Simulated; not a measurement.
# HfSiO4 (Hafnon) (I4_1/amd): band structure with LDA

Aim: the band structure of HfSiO4 (Hafnon) with LDA.

All numbers are computed with an electronic-structure code; they aren't measurements. Logs are shortened: lines on timing, memory, paths and dates and some standing lists are left out, and cuts for length are marked.

## Step 1: Starting point

Symmetry: I4_1/amd, No. 141, tetragonal system. Conventional cell: a = 6.572 Å, b = 6.572 Å, c = 5.963 Å, α = 90.00°, β = 90.00°, γ = 90.00°. Hf (site symmetry -4m2) is surrounded by 8 O at 2.11 to 2.26 Å. Around Si (site symmetry -4m2) lie 4 O at 1.62 Å. O (site symmetry m) has 1 Si at 1.62 Å as nearest neighbours.

## Step 2: Band structure, LDA

input.yaml reads:

```yaml
crystal:
  lattice:
    - [-3.28625, 3.28625, 2.9816]
    - [3.28625, -3.28625, 2.9816]
    - [3.28625, 3.28625, -2.9816]
  atoms:
    - { symbol: Hf, position: [0.0, 0.0, 0.0] }
    - { symbol: Hf, position: [0.75, 0.25, 0.5] }
    - { symbol: Si, position: [0.5, 0.5, 0.0] }
    - { symbol: Si, position: [0.25, 0.75, 0.5] }
    - { symbol: O, position: [0.6802, 0.4957, 0.8155] }
    - { symbol: O, position: [0.2457, 0.9302, 0.3155] }
    - { symbol: O, position: [0.6802, 0.8647, 0.1845] }
    - { symbol: O, position: [0.6147, 0.9302, 0.6845] }
    - { symbol: O, position: [0.0698, 0.3853, 0.3155] }
    - { symbol: O, position: [0.5043, 0.3198, 0.1845] }
    - { symbol: O, position: [0.0698, 0.7543, 0.6845] }
    - { symbol: O, position: [0.1353, 0.3198, 0.8155] }
hamiltonian:
  xc: lda
  pseudopotentials: { kind: paw }
kpoints:
  mp_grid: { grid: [6, 6, 6] }
  band_path:
    path:
      - [[0.0, 0.0, 0.0], [0.0, 0.0, 0.5], [-0.5, 0.5, 0.5], [0.0, 0.0, 0.0], [0.4557963036, 0.4557963036, -0.4557963036], [0.25, 0.25, 0.25], [0.0, 0.5, 0.0], [-0.4557963036, 0.5442036964, 0.4557963036], [-0.5, 0.5, 0.5]]
      - [[0.0, 0.0, 0.5], [0.25, 0.25, 0.25]]
    npoints: 10
scf:
  occupations: { method: fermi_dirac, width: 0.05 }
  n_extra_bands: 30
output:
  forces: true
  stress: true
  eigenvalues: true
  fatbands: true
  write_density: true
  write_potential: true
  elf: true
  volumetric_format: npy
```

Potentials or basis: built-in PAW.

Command:

```
$ dft run input.yaml --threads 4 --pin off --max-ram 11264MiB --backend cpu --events-out ev --progress --plain --runs-dir out
```

The program printed:

```text
Warning: RAYON_NUM_THREADS=4 ignored (pool sized by the plan → 4); use --threads N
scf.n_extra_bands = 30 over 54 filled bands (N_el = 108.0): the run solves 84 bands
Engine: dft, x86_64-unknown-linux-gnu
Pseudopotentials: kind: paw
Pseudopotential: Hf, paw, valence charge 26, recommended cutoff 420 eV (normal), Hf.paw
Pseudopotential: Si, paw, valence charge 4, recommended cutoff 420 eV (normal), Si.paw
Pseudopotential: O, paw, valence charge 6, recommended cutoff 420 eV (normal), O.paw
Functional definition: SPW92
  exchange = slater_x
  correlation = pw_c
Crystal: 12 atoms, lattice volume = 128.798 Å³
Basis set: ecut = 420 eV, 2513 PW (Γ)
Bands: 84, of which v1, the nominal top of the filled ones, is band 54 counted from 1 (53 counted from 0)
Symmetry: 16 space group operations
Space group: I41/amd (ITA 141), of the structure as read, at distance tolerance 5.1e-5 Å
k-points: 30 of 216
Non-local potential: Hf, projectors of the file, l = 0: 3, l = 1: 2, l = 2: 2, l = 3: 3
Non-local potential: Si, projectors of the file, l = 0: 2, l = 1: 2, l = 2: 2
Non-local potential: O, projectors of the file, l = 0: 2, l = 1: 2, l = 2: 1
PAW form: soft (Blöchl's): semilocal exchange-correlation on the pseudo side does not see the compensation charge
PAW frozen core: Hf, regenerated for the run's functional, and the local potential with it (the file was generated under x = pbe(κ = 0.804, μ = 0.2195149727645171), c = pbe(β = 0.06672455060314922))
PAW frozen core: Si, regenerated for the run's functional, and the local potential with it (the file was generated under x = pbe(κ = 0.804, μ = 0.2195149727645171), c = pbe(β = 0.06672455060314922))
PAW frozen core: O, regenerated for the run's functional, and the local potential with it (the file was generated under x = pbe(κ = 0.804, μ = 0.2195149727645171), c = pbe(β = 0.06672455060314922))
PAW one-centre angular grid: Hf, 590 points (default); XC on 64 Gauss nodes
PAW one-centre angular grid: Si, 110 points (default); XC on 64 Gauss nodes
PAW one-centre angular grid: O, 110 points (default); XC on 64 Gauss nodes
Initial density: superposition of atomic densities (neutral atoms: chi_scale 0, normalization atom), corrected by the library's trained network
Initial wavefunctions: pseudopotential atomic-orbital guess
Functional: x = slater, c = lda
SCF iter   1: F=—  HF=-36632.486980 eV  |F-HF|=—  |Δ(HF+E_count)|=         —  Δρ=1.88e-2  dr2=4.27e-1  ethr=1.77e-3  ⟨swp⟩=5.9  Hψ=11054  notcnv=0  defer=114
preconditioner: auto → Resta (q_TF=auto, 2.649 Å⁻¹)  ε∞=3.4  [insulator: Δε(μ)=4.965 eV  Ē_g=21.354 eV  σ=0.050 eV  W_gap=1.00  n_scr=42 (ndim 8)  ℏωp=33.4 eV  f_vac=0.044  D(μ)=0.00/eV (n_scr^D=0)  ε∞_Penn≈3.4]
SCF iter   2: F=—  HF=-36632.377112 eV  |F-HF|=—  |Δ(HF+E_count)|=   1.10e-1  Δρ=4.87e-3  dr2=9.58e-3  ethr=3.96e-4  ⟨swp⟩=2.4  Hψ=3960  notcnv=0  defer=656
SCF iter   3: F=—  HF=-36632.373625 eV  |F-HF|=—  |Δ(HF+E_count)|=   3.49e-3  Δρ=2.23e-3  dr2=3.12e-3  ethr=8.87e-6  ⟨swp⟩=2.0  Hψ=3127  notcnv=0  defer=656
SCF iter   4: F=—  HF=-36632.373186 eV  |F-HF|=—  |Δ(HF+E_count)|=   4.39e-4  Δρ=9.05e-4  dr2=6.55e-4  ethr=2.89e-6  ⟨swp⟩=2.0  Hψ=2764  notcnv=0  defer=656
SCF iter   5: F=—  HF=-36632.372666 eV  |F-HF|=—  |Δ(HF+E_count)|=   5.20e-4  Δρ=1.86e-4  dr2=3.34e-5  ethr=6.06e-7  ⟨swp⟩=2.0  Hψ=2764  notcnv=0  defer=656
SCF iter   6: F=—  HF=-36632.372658 eV  |F-HF|=—  |Δ(HF+E_count)|=   7.77e-6  Δρ=4.21e-5  dr2=2.27e-6  ethr=3.09e-8  ⟨swp⟩=2.2  Hψ=2997  notcnv=0  defer=656
SCF iter   7: F=-36632.372658 eV  HF=-36632.372659 eV  |F-HF|=2.60e-8  |Δ(HF+E_count)|=   1.23e-7  Δρ=5.55e-6  dr2=5.45e-8  ethr=9.26e-11  ⟨swp⟩=13.1  Hψ=19488  notcnv=0
SCF 1 converged in 7 iterations: F = -36632.372658 eV  dr2 = 5.45e-8
NSCF: frozen V_eff on 92 k-points
SCF converged after 7 iterations
Free energy (F): -36632.372658 eV
Harris-Foulkes:  -36632.372659 eV  (|F-HF|=2.60e-8)
Internal energy: -36632.372658 eV  (E = F + TS)
E sigma→0 (E₀):  -36632.372658 eV
Fermi energy:    12.310841 eV
--- Per-component energies (eV) ---
  E_band       = -240.950707
  E_kinetic    = 2339.028137
  E_local      = -15964.311558  (includes V_loc(G=0)·N_el)
  E_nonlocal   = -2011.621194
  E_hartree    = 7120.881132
  E_xc         = -1287.249577
  E_vxc        = -1376.864488  (∫ρ·V_xc dr)
  E_paw        = -15523.566840  (= ΣΔE_a)
  E_vpaw       = 2531.029798  (= ΣTr[D̂ρ^β])
  E_aug_tail   = 0.020373  (compensation charges beyond the density's cutoff)
  E_ewald      = -11311.411650
  E_core_change = 5.858519  (= ΣΔE_core)
  E_smearing   = -0.000000  (= −TS)
  E_closure    = -0.000000  (closes the sum)
  Σ components = -36632.372658   (vs F -36632.372658, Δ=0.00e0)
--- Forces (eV/Å), atoms counted from 1 ---
  atom   1  Hf    -0.00000000    -0.00000000    -0.00000000
  atom   2  Hf     0.00000000     0.00000000     0.00000000
  atom   3  Si     0.00000000     0.00000000     0.00000000
  atom   4  Si    -0.00000000     0.00000000    -0.00000000
  atom   5  O     -0.18647164    -0.00000000     0.27305489
  atom   6  O      0.00000000    -0.18647164     0.27305489
  atom   7  O      0.18647164    -0.00000000     0.27305489
  atom   8  O      0.00000000     0.18647164     0.27305489
  atom   9  O     -0.18647164     0.00000000    -0.27305489
  atom  10  O     -0.00000000     0.18647164    -0.27305489
  atom  11  O      0.18647164    -0.00000000    -0.27305489
  atom  12  O     -0.00000000    -0.18647164    -0.27305489
  max |Σ_I F_I| component: 5.55e-17 eV/Å
--- Stress (GPa, compression-positive) ---
       -4.801824       0.000000       0.000000
        0.000000      -4.801824      -0.000000
        0.000000      -0.000000      -5.143547
  P = ⅓ Tr σ = -4.9157 GPa (-49.157 kbar)
--- Band table (eV; the first three rows and the last of 30) ---
  k-point 0: bands = ["-50.5485", "-50.5397", "-19.4010", "-19.4010", "-19.3214", "-19.3113", "-19.2159", "-19.2159", "-9.2760", "-8.1940", "-7.3280", "-7.2135", "-6.7312", "-6.7312", "-6.6602", "-6.6602", "-0.5059", "-0.5013", "-0.4954", "-0.4954", "-0.4803", "-0.4803", "-0.4769", "-0.4742", "-0.4740", "-0.4738", "-0.4636", "-0.4636", "-0.4618", "-0.4618", "1.9632", "3.6255", "3.8517", "4.2905", "4.2905", "5.1392", "5.3397", "5.4956", "6.3801", "6.5857", "6.5857", "6.7563", "7.2305", "7.2305", "8.1148", "8.1148", "8.8851", "8.8851", "8.9135", "9.0217", "9.1380", "9.1380", "9.1624", "9.7154", "15.3862", "15.6637", "15.7846", "15.8695", "15.8695", "16.7249", "16.9618", "16.9618", "16.9900", "17.8491", "18.9289", "19.4133", "19.4133", "20.0648", "20.4889", "20.4889", "21.5277", "22.9570", "23.5725", "23.7072", "23.7930", "24.1593", "24.1958", "24.1958", "24.3265", "24.3265", "26.4914", "26.9443", "27.1075", "27.6174"]
  k-point 1: bands = ["-50.5479", "-50.5403", "-19.4068", "-19.3896", "-19.3283", "-19.3025", "-19.2294", "-19.2119", "-9.1754", "-8.2119", "-7.2881", "-7.1908", "-6.7901", "-6.7666", "-6.7575", "-6.7025", "-0.5078", "-0.4997", "-0.4996", "-0.4926", "-0.4860", "-0.4799", "-0.4788", "-0.4759", "-0.4749", "-0.4748", "-0.4739", "-0.4641", "-0.4604", "-0.4580", "2.2021", "3.8035", "4.0278", "4.2557", "4.3038", "5.3561", "5.4952", "5.6935", "5.8898", "6.1449", "6.8075", "7.0346", "7.0407", "7.0878", "8.0967", "8.1932", "8.7312", "8.7836", "8.8730", "8.8779", "8.9274", "9.0187", "9.1745", "9.5963", "15.2792", "15.4210", "15.7738", "15.8429", "16.2387", "16.7923", "16.8694", "17.0078", "17.2475", "18.2743", "19.1118", "19.4054", "19.4807", "19.6584", "20.7870", "21.3023", "21.5121", "22.6526", "23.0941", "23.2400", "23.4311", "23.7689", "24.1831", "24.4799", "24.9253", "24.9884", "26.8345", "26.8727", "27.3469", "27.5549"]
  k-point 2: bands = ["-50.5463", "-50.5419", "-19.4079", "-19.3623", "-19.3578", "-19.2656", "-19.2655", "-19.2136", "-8.9049", "-8.3106", "-7.1828", "-7.1293", "-6.9421", "-6.9202", "-6.8534", "-6.8126", "-0.5084", "-0.5069", "-0.4970", "-0.4952", "-0.4935", "-0.4885", "-0.4859", "-0.4800", "-0.4757", "-0.4751", "-0.4739", "-0.4612", "-0.4591", "-0.4584", "2.8254", "4.1054", "4.2378", "4.4496", "4.5029", "5.3372", "5.4556", "5.6355", "5.9231", "6.0378", "6.5855", "6.7591", "7.0746", "7.4015", "7.6419", "8.1898", "8.3935", "8.4451", "8.5796", "8.7915", "8.8367", "8.9404", "9.1093", "9.3182", "15.0929", "15.0986", "15.8446", "15.8951", "16.4949", "16.6027", "17.0663", "17.5389", "17.6696", "18.8045", "19.1294", "19.3803", "19.7065", "19.8081", "21.4440", "21.5823", "22.1099", "22.3388", "22.4653", "22.6520", "23.4469", "23.6853", "23.9757", "24.6060", "24.6699", "25.5438", "26.3219", "27.1870", "27.2082", "27.9488"]
  k-point 29: bands = ["-50.5441", "-50.5441", "-19.4156", "-19.4156", "-19.3177", "-19.3177", "-19.2034", "-19.2034", "-8.6732", "-8.6732", "-7.3783", "-7.3783", "-6.7831", "-6.7831", "-6.6267", "-6.6267", "-0.5001", "-0.5001", "-0.4991", "-0.4991", "-0.4853", "-0.4853", "-0.4829", "-0.4829", "-0.4752", "-0.4752", "-0.4708", "-0.4708", "-0.4549", "-0.4549", "2.7807", "2.7807", "4.4460", "4.4460", "4.8388", "4.8388", "5.9520", "5.9520", "6.6507", "6.6507", "6.6659", "6.6659", "7.7288", "7.7288", "7.8456", "7.8456", "8.2094", "8.2094", "8.3350", "8.3350", "8.6156", "8.6156", "8.8308", "8.8308", "15.8688", "15.8688", "16.2872", "16.2872", "16.4088", "16.4088", "17.0035", "17.0035", "18.0294", "18.0294", "19.1915", "19.1915", "19.9442", "19.9442", "21.1286", "21.1286", "21.1901", "21.1901", "22.1120", "22.1120", "24.0096", "24.0096", "24.0313", "24.0313", "24.9256", "24.9256", "27.5884", "27.5884", "27.6179", "27.6179"]
```

Wall time 16 s (4 threads of Intel Xeon Platinum 8375C at 2.90GHz (Ice Lake), shared host); peak memory 0.97 GiB.

Results:

```
Free energy             : -36632.3727 eV
Pressure                : -4.9 GPa
Largest force           : 0.331 eV/Å
Band gap on the k mesh  : 5.28 eV, indirect (least direct gap 5.64 eV)
Band gap along the path : 5.26 eV, indirect (least direct gap 5.65 eV)
```

Forces on the atoms (eV/Å):
```
Hf   0.000  0.000  0.000
Hf   0.000  0.000  0.000
Si   0.000  0.000  0.000
Si   0.000  0.000  0.000
O   -0.186  0.000  0.273
O    0.000 -0.186  0.273
O    0.186  0.000  0.273
O    0.000  0.186  0.273
O   -0.186  0.000 -0.273
O    0.000  0.186 -0.273
O    0.186  0.000 -0.273
O    0.000 -0.186 -0.273
```

Levels at the corners of the path, in eV from the valence-band top:
```tsv
point	band 52	band 53	band 54	band 55	band 56	band 57
Γ	-0.58	-0.55	0.00	5.67	5.95	6.07
X	-0.93	-0.60	-0.60	5.28	5.28	6.43
M	-1.10	-0.88	-0.88	6.15	6.15	6.57
Γ	-0.58	-0.55	0.00	5.67	5.95	6.07
Z	-1.03	-0.83	-0.83	6.06	6.24	6.46
P	-1.14	-0.51	-0.51	5.28	5.28	6.68
N	-0.84	-0.27	-0.19	5.55	5.71	6.50
Z1	-1.03	-0.83	-0.83	6.06	6.24	6.46
M	-1.10	-0.88	-0.88	6.15	6.15	6.57
X	-0.93	-0.60	-0.60	5.28	5.28	6.43
P	-1.14	-0.51	-0.51	5.28	5.28	6.68
```

Caveat: the pressure holds a Pulay correction of +1.0 GPa for the finite cutoff; spin-orbit coupling is left out, which moves the levels of the heavy elements; the PAW data sets come from PBE, with cores solved anew for the run's functional, which leaves a small shift of forces and pressure.
